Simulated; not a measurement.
**CaIn: how the settings move a single-point run**

How sensitive is a single-point run of CaIn to its settings? A reference run comes first, then one run with altered input.

Program: an electronic-structure code. Level of theory: reference: DFT, PBEsol, PAW with the program's default frozen-core files, fully relativistic files with spin-orbit coupling; levels and slopes on a fine mesh. These are calculated values, not measurements.

**1. Starting point**

It takes space group Pm-3m (No. 221, cubic). The conventional cell has a = 3.797 Å, b = 3.797 Å, c = 3.797 Å, α = 90.00°, β = 90.00°, γ = 90.00°. Ca (site symmetry m-3m) has 8 In at 3.29 Å as nearest neighbours. Around In (site symmetry m-3m) lie 8 Ca at 3.29 Å.

Coordinates:

```xyz
2
Lattice="3.7970 0.0000 0.0000 0.0000 3.7970 0.0000 0.0000 0.0000 3.7970" Properties=species:S:1:pos:R:3 pbc="T T T"
Ca    0.0000    0.0000    0.0000
In    1.8985    1.8985    1.8985
```

**2. The reference run**

File input.yaml:

```yaml
crystal:
  lattice:
    - [3.79700606935, 0.0, 0.0]
    - [0.0, 3.79700606935, 0.0]
    - [0.0, 0.0, 3.79700606935]
  atoms:
    - { symbol: Ca, position: [0.0, 0.0, 0.0] }
    - { symbol: In, position: [0.5, 0.5, 0.5] }
kpoints:
  mp_grid: { grid: [10, 10, 10] }
scf:
  occupations: { method: fermi_dirac, width: 0.05 }
hamiltonian:
  xc: pbesol
  pseudopotentials: { kind: paw_fr }
magnetization:
  noncollinear: true
  spin_orbit: true
output:
  forces: true
  stress: true
  eigenvalues: true
  eigenstates:
    nscf_kmesh: { grid: [12, 12, 12] }
    de_dk: true
    e_range: [-14, 14]
checkpoint:
  write: ck
  write_wavefunctions: false
```

Started as:

```bash
$ dft run input.yaml --threads 1 --pin off --max-ram 3072MiB --backend cpu --events-out ev --progress --plain --runs-dir out
```

From the output:

```text
[...]
Basis set: ecut = 420 eV, 1045 PW (Γ), exchange–correlation on 54×54×54 points (8 copies of the dense FFT grid, shifted against one another)
[...]
Magnetic group: BNS 221.93 (UNI 1595), of the structure as read, at distance tolerance 3.8e-5 Å
k-points: 56 of 1000
[...]
SCF iter   1: F=—  HF=-7322.835109 eV  |F-HF|=—  |Δ(HF+E_count)|=         —  Δρ=4.24e-2  dr2=1.89e0  dr2_m=0.00e0 (ungated)  ethr=3.10e-3  |M|=0.00e0 ∫|m|=0.00e0 μB  |m|>n=0.0e0 m-floor=0.0e0 τ_xc=0.0e0  β_m=0.30  ⟨swp⟩=11.2  Hψ=5779  notcnv=0  defer=2
preconditioner: auto → Kerker (q_TF=auto, 2.361 Å⁻¹)  [metal: Δε(μ)=0.073 eV  Ē_g=10.877 eV  σ=0.050 eV  W_gap=0.32  n_scr=18 (ndim 8)  ℏωp=19.4 eV  f_vac=0.000  D(μ)=0.80/eV (n_scr^D=0)]
[...]
SCF iter   2: F=—  HF=-7322.421106 eV  |F-HF|=—  |Δ(HF+E_count)|=   4.14e-1  Δρ=2.77e-2  dr2=8.85e-1  dr2_m=0.00e0 (ungated)  ethr=3.10e-3  |M|=0.00e0 ∫|m|=0.00e0 μB  |m|>n=0.0e0 m-floor=0.0e0 τ_xc=0.0e0  β_m=0.56  ⟨swp⟩=3.0  Hψ=1706  notcnv=0  defer=128
[...]
SCF iter   9: F=—  HF=-7322.089191 eV  |F-HF|=—  |Δ(HF+E_count)|=  6.08e-10  Δρ=3.22e-7  dr2=4.98e-11  dr2_m=0.00e0 (ungated)  ethr=5.06e-12  |M|=0.00e0 ∫|m|=0.00e0 μB  |m|>n=0.0e0 m-floor=0.0e0 τ_xc=0.0e0  β_m=0.99  ⟨swp⟩=2.7  Hψ=1467  notcnv=0  defer=144
SCF iter  10: F=-7322.089191 eV  HF=-7322.089191 eV  |F-HF|=3.64e-12  |Δ(HF+E_count)|=  9.09e-13  Δρ=4.95e-8  dr2=7.94e-13  dr2_m=0.00e0 (ungated)  ethr=1.00e-12  |M|=0.00e0 ∫|m|=0.00e0 μB  |m|>n=0.0e0 m-floor=0.0e0 τ_xc=0.0e0  ⟨swp⟩=12.4  Hψ=4414  notcnv=0
[...]
SCF converged after 10 iterations
Magnetization: |M| = 0.0000 μB,  M = (+0.0000, +0.0000, +0.0000) μB
[...]
Free energy (F): -7322.089191 eV
[...]
E sigma→0 (E₀):  -7322.086269 eV
[...]
Fermi energy:    8.808068 eV
[...]
  P = ⅓ Tr σ = -0.0446 GPa (-0.446 kbar)
[...]
```

Run time: 31 s. Hardware: 1 thread of Intel Xeon Platinum 8488C (Sapphire Rapids), shared host; peak memory 0.55 GiB.

**3. Variant: mp_grid.grid [15, 15, 15], mixing.algorithm anderson, mixing.beta 0.2, mixing.ndim 8, xc rpbe**

input.yaml, as its differences from that of step 2:

```diff
@@ -9,7 +9,8 @@
 kpoints:
-  mp_grid: { grid: [10, 10, 10] }
+  mp_grid: { grid: [15, 15, 15] }
 scf:
   occupations: { method: fermi_dirac, width: 0.05 }
+  mixing: { algorithm: anderson, beta: 0.2, ndim: 8 }
 hamiltonian:
-  xc: pbesol
+  xc: rpbe
   pseudopotentials: { kind: paw_fr }
```

Started as:

```bash
$ dft run input.yaml --threads 1 --pin off --max-ram 3072MiB --backend cpu --events-out ev --progress --plain --runs-dir out
```

Standard output:

```text
Engine: dft
Pseudopotentials: kind: paw_fr
Pseudopotential: Ca, paw_fr, valence charge 10, recommended cutoff 420 eV (normal), Ca.paw#standard-fr
Pseudopotential: In, paw_fr, valence charge 13, recommended cutoff 420 eV (normal), In.paw#standard-fr
Functional definition: RPBE
  parameter kappa = 0.804
  parameter beta = 0.06672455060314922
  exchange = rpbe_x(kappa = kappa, mu = beta*pi^2/3)
  correlation = pbe_c(beta = beta)
non-collinear run that drives no moment, with spin-orbit: no starting moment large enough to seed its density (crystal.atoms[].spin), no starting occupations that ask for one, no magnetisation constraint and no magnetic field, so the semilocal B_xc is pinned to zero
Crystal: 2 atoms, lattice volume = 54.742 Å³
Basis set: ecut = 420 eV, 1045 PW (Γ), exchange–correlation on 54×54×54 points (8 copies of the dense FFT grid, shifted against one another)
Bands: 32, of which v1, the nominal top of the filled ones, is band 23 counted from 1 (22 counted from 0)
Symmetry: 48 space group operations + 48 with time reversal
Magnetic group: BNS 221.93 (UNI 1595), of the structure as read, at distance tolerance 3.8e-5 Å
k-points: 120 of 3375
Projection manifold: j_resolved (fully-relativistic pseudo-atomic orbitals)
Non-local potential: Ca, projectors of the file, l = 0: 3, l = 1: 4, l = 2: 4
Non-local potential: In, projectors of the file, l = 0: 2, l = 1: 4, l = 2: 4, l = 3: 4
PAW form: soft (Blöchl's): semilocal exchange-correlation on the pseudo side does not see the compensation charge
PAW frozen core: Ca, regenerated for the run's functional, and the local potential with it (the file was generated under x = pbe(κ = 0.804, μ = 0.2195149727645171), c = pbe(β = 0.06672455060314922))
PAW frozen core: In, regenerated for the run's functional, and the local potential with it (the file was generated under x = pbe(κ = 0.804, μ = 0.2195149727645171), c = pbe(β = 0.06672455060314922))
PAW one-centre angular grid: Ca, 110 points (default); XC on 64 Gauss nodes
PAW one-centre angular grid: In, 590 points (default); XC on 64 Gauss nodes
Initial density: superposition of atomic densities (chi_scale 0.1, normalization cell, long waves kept (reshape's long-wave potential 0.00 eV rms))
Initial wavefunctions: pseudopotential atomic-orbital guess
Functional: x = rpbe, c = pbe(β = 0.06672455060314922)
SCF iter   1: F=—  HF=-7430.976636 eV  |F-HF|=—  |Δ(HF+E_count)|=         —  Δρ=4.17e-2  dr2=1.86e0  dr2_m=0.00e0 (ungated)  ethr=3.10e-3  |M|=0.00e0 ∫|m|=0.00e0 μB  |m|>n=0.0e0 m-floor=0.0e0 τ_xc=0.0e0  β_m=0.20  ⟨swp⟩=11.2  Hψ=12339  notcnv=0  defer=8
preconditioner: auto → Kerker (q_TF=auto, 2.361 Å⁻¹)  [metal: Δε(μ)=0.067 eV  Ē_g=11.008 eV  σ=0.050 eV  W_gap=0.32  n_scr=18 (ndim 8)  ℏωp=19.4 eV  f_vac=0.000  D(μ)=1.09/eV (n_scr^D=6)]
spin=Noncollinear: Kerker preconditioning applied to the charge; magnetization (m_x, m_y, m_z) channels mix plain (no charge-response kernel on spin).
SCF iter   2: F=—  HF=-7430.697949 eV  |F-HF|=—  |Δ(HF+E_count)|=   2.79e-1  Δρ=3.24e-2  dr2=1.18e0  dr2_m=0.00e0 (ungated)  ethr=3.10e-3  |M|=0.00e0 ∫|m|=0.00e0 μB  |m|>n=0.0e0 m-floor=0.0e0 τ_xc=0.0e0  β_m=0.20  ⟨swp⟩=2.0  Hψ=2768  notcnv=0  defer=288  κ⁻¹=1.0e0(r=1)
SCF iter   3: F=—  HF=-7430.299142 eV  |F-HF|=—  |Δ(HF+E_count)|=   3.99e-1  Δρ=1.34e-2  dr2=5.80e-2  dr2_m=0.00e0 (ungated)  ethr=3.10e-3  |M|=0.00e0 ∫|m|=0.00e0 μB  |m|>n=0.0e0 m-floor=0.0e0 τ_xc=0.0e0  β_m=0.20  ⟨swp⟩=3.7  Hψ=4051  notcnv=0  defer=284  κ⁻¹=4.7e-5(r=2)
SCF iter   4: F=—  HF=-7430.270918 eV  |F-HF|=—  |Δ(HF+E_count)|=   2.82e-2  Δρ=3.70e-3  dr2=4.45e-3  dr2_m=0.00e0 (ungated)  ethr=2.52e-4  |M|=0.00e0 ∫|m|=0.00e0 μB  |m|>n=0.0e0 m-floor=0.0e0 τ_xc=0.0e0  β_m=0.20  ⟨swp⟩=2.9  Hψ=3864  notcnv=0  defer=332  κ⁻¹=6.0e-6(r=3)
SCF iter   5: F=—  HF=-7430.269424 eV  |F-HF|=—  |Δ(HF+E_count)|=   1.49e-3  Δρ=2.17e-3  dr2=1.60e-3  dr2_m=0.00e0 (ungated)  ethr=1.93e-5  |M|=0.00e0 ∫|m|=0.00e0 μB  |m|>n=0.0e0 m-floor=0.0e0 τ_xc=0.0e0  β_m=0.20  ⟨swp⟩=2.0  Hψ=3018  notcnv=0  defer=332  κ⁻¹=5.7e-6(r=4)
SCF iter   6: F=—  HF=-7430.269865 eV  |F-HF|=—  |Δ(HF+E_count)|=   4.41e-4  Δρ=4.63e-4  dr2=7.00e-5  dr2_m=0.00e0 (ungated)  ethr=6.96e-6  |M|=0.00e0 ∫|m|=0.00e0 μB  |m|>n=0.0e0 m-floor=0.0e0 τ_xc=0.0e0  β_m=0.20  ⟨swp⟩=2.0  Hψ=3505  notcnv=0  defer=332  κ⁻¹=1.8e-8(r=5)
SCF iter   7: F=—  HF=-7430.269891 eV  |F-HF|=—  |Δ(HF+E_count)|=   2.59e-5  Δρ=4.78e-4  dr2=9.69e-5  dr2_m=0.00e0 (ungated)  ethr=3.05e-7  |M|=0.00e0 ∫|m|=0.00e0 μB  |m|>n=0.0e0 m-floor=0.0e0 τ_xc=0.0e0  β_m=0.20  ⟨swp⟩=2.0  Hψ=3149  notcnv=0  defer=332  κ⁻¹=7.9e-9(r=6)
SCF iter   8: F=—  HF=-7430.269903 eV  |F-HF|=—  |Δ(HF+E_count)|=   1.26e-5  Δρ=5.31e-5  dr2=3.19e-7  dr2_m=0.00e0 (ungated)  ethr=3.05e-7  |M|=0.00e0 ∫|m|=0.00e0 μB  |m|>n=0.0e0 m-floor=0.0e0 τ_xc=0.0e0  β_m=0.20  ⟨swp⟩=2.0  Hψ=3149  notcnv=0  defer=332  κ⁻¹=2.4e-9(r=7)
SCF iter   9: F=—  HF=-7430.269905 eV  |F-HF|=—  |Δ(HF+E_count)|=   1.68e-6  Δρ=3.66e-5  dr2=1.24e-7  dr2_m=0.00e0 (ungated)  ethr=1.39e-9  |M|=0.00e0 ∫|m|=0.00e0 μB  |m|>n=0.0e0 m-floor=0.0e0 τ_xc=0.0e0  β_m=0.20  ⟨swp⟩=2.0  Hψ=3157  notcnv=0  defer=332  κ⁻¹=5.3e-9(r=7)
SCF iter  10: F=—  HF=-7430.269905 eV  |F-HF|=—  |Δ(HF+E_count)|=   1.49e-8  Δρ=8.37e-6  dr2=1.30e-8  dr2_m=0.00e0 (ungated)  ethr=5.38e-10  |M|=0.00e0 ∫|m|=0.00e0 μB  |m|>n=0.0e0 m-floor=0.0e0 τ_xc=0.0e0  β_m=0.20  ⟨swp⟩=2.0  Hψ=3149  notcnv=0  defer=332  κ⁻¹=2.8e-10(r=7)
SCF iter  11: F=—  HF=-7430.269905 eV  |F-HF|=—  |Δ(HF+E_count)|=   8.20e-9  Δρ=7.50e-6  dr2=8.83e-9  dr2_m=0.00e0 (ungated)  ethr=5.66e-11  |M|=0.00e0 ∫|m|=0.00e0 μB  |m|>n=0.0e0 m-floor=0.0e0 τ_xc=0.0e0  β_m=0.20  ⟨swp⟩=2.0  Hψ=3031  notcnv=0  defer=332  κ⁻¹=2.9e-9(r=7)
SCF iter  12: F=—  HF=-7430.269905 eV  |F-HF|=—  |Δ(HF+E_count)|=   2.54e-8  Δρ=8.10e-7  dr2=5.57e-10  dr2_m=0.00e0 (ungated)  ethr=3.84e-11  |M|=0.00e0 ∫|m|=0.00e0 μB  |m|>n=0.0e0 m-floor=0.0e0 τ_xc=0.0e0  β_m=0.20  ⟨swp⟩=2.0  Hψ=3147  notcnv=0  defer=332  κ⁻¹=6.6e-11(r=7)
SCF iter  13: F=—  HF=-7430.269905 eV  |F-HF|=—  |Δ(HF+E_count)|=  3.32e-10  Δρ=4.89e-7  dr2=1.32e-10  dr2_m=0.00e0 (ungated)  ethr=2.42e-12  |M|=0.00e0 ∫|m|=0.00e0 μB  |m|>n=0.0e0 m-floor=0.0e0 τ_xc=0.0e0  β_m=0.20  ⟨swp⟩=2.0  Hψ=3143  notcnv=0  defer=332  κ⁻¹=2.2e-7(r=7)
SCF iter  14: F=—  HF=-7430.269905 eV  |F-HF|=—  |Δ(HF+E_count)|=  1.69e-10  Δρ=9.75e-8  dr2=3.54e-12  dr2_m=0.00e0 (ungated)  ethr=1.00e-12  |M|=0.00e0 ∫|m|=0.00e0 μB  |m|>n=0.0e0 m-floor=0.0e0 τ_xc=0.0e0  β_m=0.20  ⟨swp⟩=10.9  Hψ=11230  notcnv=0  κ⁻¹=2.1e-7(r=7)
SCF iter  15: F=—  HF=-7430.269905 eV  |F-HF|=—  |Δ(HF+E_count)|=  1.36e-11  Δρ=7.81e-8  dr2=1.44e-12  dr2_m=0.00e0 (ungated)  ethr=1.00e-12  |M|=0.00e0 ∫|m|=0.00e0 μB  |m|>n=0.0e0 m-floor=0.0e0 τ_xc=0.0e0  β_m=0.20  ⟨swp⟩=4.0  Hψ=5456  notcnv=0  κ⁻¹=8.3e-8(r=7)
SCF iter  16: F=-7430.269905 eV  HF=-7430.269905 eV  |F-HF|=5.46e-12  |Δ(HF+E_count)|=  5.82e-11  Δρ=2.49e-8  dr2=1.83e-13  dr2_m=0.00e0 (ungated)  ethr=1.00e-12  |M|=0.00e0 ∫|m|=0.00e0 μB  |m|>n=0.0e0 m-floor=0.0e0 τ_xc=0.0e0  ⟨swp⟩=5.1  Hψ=6851  notcnv=0
SCF 1 converged in 16 iterations: F = -7430.269905 eV  dr2 = 1.83e-13
NSCF: frozen V_eff on 84 k-points
SCF converged after 16 iterations
Stability not checked: this state was not tested for a lower state beside it, because the mixer in use, unlike msr1, does not test its closes by its own steps (another_mixer; see scf.mixing.algorithm and scf.lower_state_search)
Magnetization: |M| = 0.0000 μB,  M = (+0.0000, +0.0000, +0.0000) μB
Absolute magnetization: 0.0000 μB (∫|m|)
  site 0: m = (+0.0000, +0.0000, +0.0000) μB, |m| = 0.0000 μB  (R = 1.36 Å)
  site 1: m = (+0.0000, +0.0000, +0.0000) μB, |m| = 0.0000 μB  (R = 1.36 Å)
Free energy (F): -7430.269905 eV
Harris-Foulkes:  -7430.269905 eV  (|F-HF|=5.46e-12)
Internal energy: -7430.261803 eV  (E = F + TS)
E sigma→0 (E₀):  -7430.265854 eV
Entropy (-TS):   -0.008102 eV (-4.051 meV/atom)
Fermi energy:    9.072320 eV
--- Per-component energies (eV) ---
  E_band       = -165.130192
  E_kinetic    = 521.450562
  E_local      = -1835.609787  (includes V_loc(G=0)·N_el)
  E_nonlocal   = 427.955602
  E_hartree    = 678.499698
  E_xc         = -354.710498
  E_vxc        = -271.579616  (∫ρ·V_xc dr)
  E_paw        = -5025.272084  (= ΣΔE_a)
  E_vpaw       = -364.346372  (= ΣTr[D̂ρ^β])
  E_aug_tail   = 0.000019  (compensation charges beyond the density's cutoff)
  E_ewald      = -1842.591114
  E_core_change = 0.015800  (= ΣΔE_core)
  E_smearing   = -0.008102  (= −TS)
  E_closure    = -0.000000  (closes the sum)
  Σ components = -7430.269905   (vs F -7430.269905, Δ=0.00e0)
--- Forces (eV/Å), atoms counted from 1 ---
  atom   1  Ca     0.00000000     0.00000000     0.00000000
  atom   2  In     0.00000000    -0.00000000     0.00000000
  max |Σ_I F_I| component: 4.00e-29 eV/Å
--- Stress (GPa, compression-positive) ---
        3.741570       0.000000       0.000000
        0.000000       3.741570       0.000000
        0.000000       0.000000       3.741570
  P = ⅓ Tr σ = 3.7416 GPa (37.416 kbar)
--- Band table (eV; the first three rows and the last of 120) ---
  k-point 0: bands = ["-32.2316", "-32.2316", "-13.4140", "-13.4140", "-13.0377", "-13.0377", "-13.0377", "-13.0377", "-5.7518", "-5.7518", "-5.7518", "-5.7518", "-4.9145", "-4.9145", "-4.9145", "-4.9145", "-4.8620", "-4.8620", "1.5870", "1.5870", "10.3186", "10.3186", "10.3186", "10.3186", "11.8947", "11.8947", "12.3562", "12.3562", "12.3562", "12.3562", "13.3695", "13.3695"]
  k-point 1: bands = ["-32.2312", "-32.2312", "-13.4154", "-13.4154", "-13.0411", "-13.0411", "-13.0373", "-13.0373", "-5.7518", "-5.7518", "-5.7503", "-5.7503", "-4.9143", "-4.9143", "-4.9122", "-4.9122", "-4.8627", "-4.8627", "1.6367", "1.6367", "10.1221", "10.1221", "10.3376", "10.3376", "11.8374", "11.8374", "12.2142", "12.2142", "12.2557", "12.2557", "13.3772", "13.3772"]
  k-point 2: bands = ["-32.2303", "-32.2303", "-13.4197", "-13.4197", "-13.0505", "-13.0505", "-13.0363", "-13.0363", "-5.7516", "-5.7516", "-5.7463", "-5.7463", "-4.9140", "-4.9140", "-4.9055", "-4.9055", "-4.8647", "-4.8647", "1.7847", "1.7847", "9.5511", "9.5511", "10.3926", "10.3926", "11.6843", "11.6843", "11.9357", "11.9357", "12.1996", "12.1996", "13.3827", "13.3827"]
  k-point 119: bands = ["-32.2103", "-32.2103", "-13.4973", "-13.4973", "-13.1265", "-13.1265", "-13.1265", "-13.1265", "-5.7219", "-5.7219", "-5.7214", "-5.7214", "-4.9267", "-4.9267", "-4.8224", "-4.8224", "-4.8221", "-4.8221", "6.5018", "6.5018", "7.5943", "7.5943", "7.7873", "7.7873", "8.0320", "8.0320", "12.5530", "12.5530", "12.6225", "12.6225", "12.6356", "12.6356"]
--- Fermi surface from the table of eigenstates, both spin states counted (twice the sheets' area in a run without spin) ---
  How far the three rows differ hints at the mesh's error and does not bound it.
  reading                E - E_F (eV)   area (Å⁻²)  resistivity times mean free path along x, y, z (Ω·m²), under one mean free path over the surface
  by tetrahedra                0.0143       23.449  1.3037e-15  1.3037e-15  1.3037e-15
  by the states' slopes        0.0406       20.833  1.4675e-15  1.4675e-15  1.4675e-15
  on every second point        0.0148       22.000  1.3896e-15  1.3896e-15  1.3896e-15
```

It took 59 s on 1 thread of Intel Xeon Platinum 8488C (Sapphire Rapids), shared host; peak memory 0.67 GiB.

Total energies don't compare across a change of functional; the pressure goes from 0.0 to 3.7 GPa. The k-point mesh changed too.

**4. Comparison**

| run | ending | energy change | pressure (GPa) | gap (eV) | force (eV/Å) | cycles | time |
| --- | --- | --- | --- | --- | --- | --- | --- |
| reference | converged | - | 0.0 | 0.00 | 0.00 | - | 31 s |
| 1: mp_grid.grid [15, 15, 15], mixing.algorithm anderson, mixing.beta 0.2, mixing.ndim 8, xc rpbe | converged | not comparable | 3.7 | 0.00 | 0.00 | 16 | 59 s |

Residual by cycle in the longest SCF loop of each run; runs are numbered as in the table. The quantity is the density residual dr2, in eV.

| cycle | reference | run 1 |
| --- | --- | --- |
| 1 | 1.89 | 1.86 |
| 2 | 0.885 | 1.18 |
| 4 | 2.4e-4 | 0.00445 |
| 5 | 3.7e-5 | 0.0016 |
| 6 | 1.1e-6 | 7.0e-5 |
| 8 | 1.2e-9 | 3.2e-7 |
| 9 | 5.0e-11 | 1.2e-7 |
| 11 | - | 8.8e-9 |
| 12 | - | 5.6e-10 |
| 13 | - | 1.3e-10 |
| 15 | - | 1.4e-12 |
| 16 | - | 1.8e-13 |

A change of functional puts the total energy on another scale; the pressure goes from 0.0 to 3.7 GPa. The k-point mesh changed too.
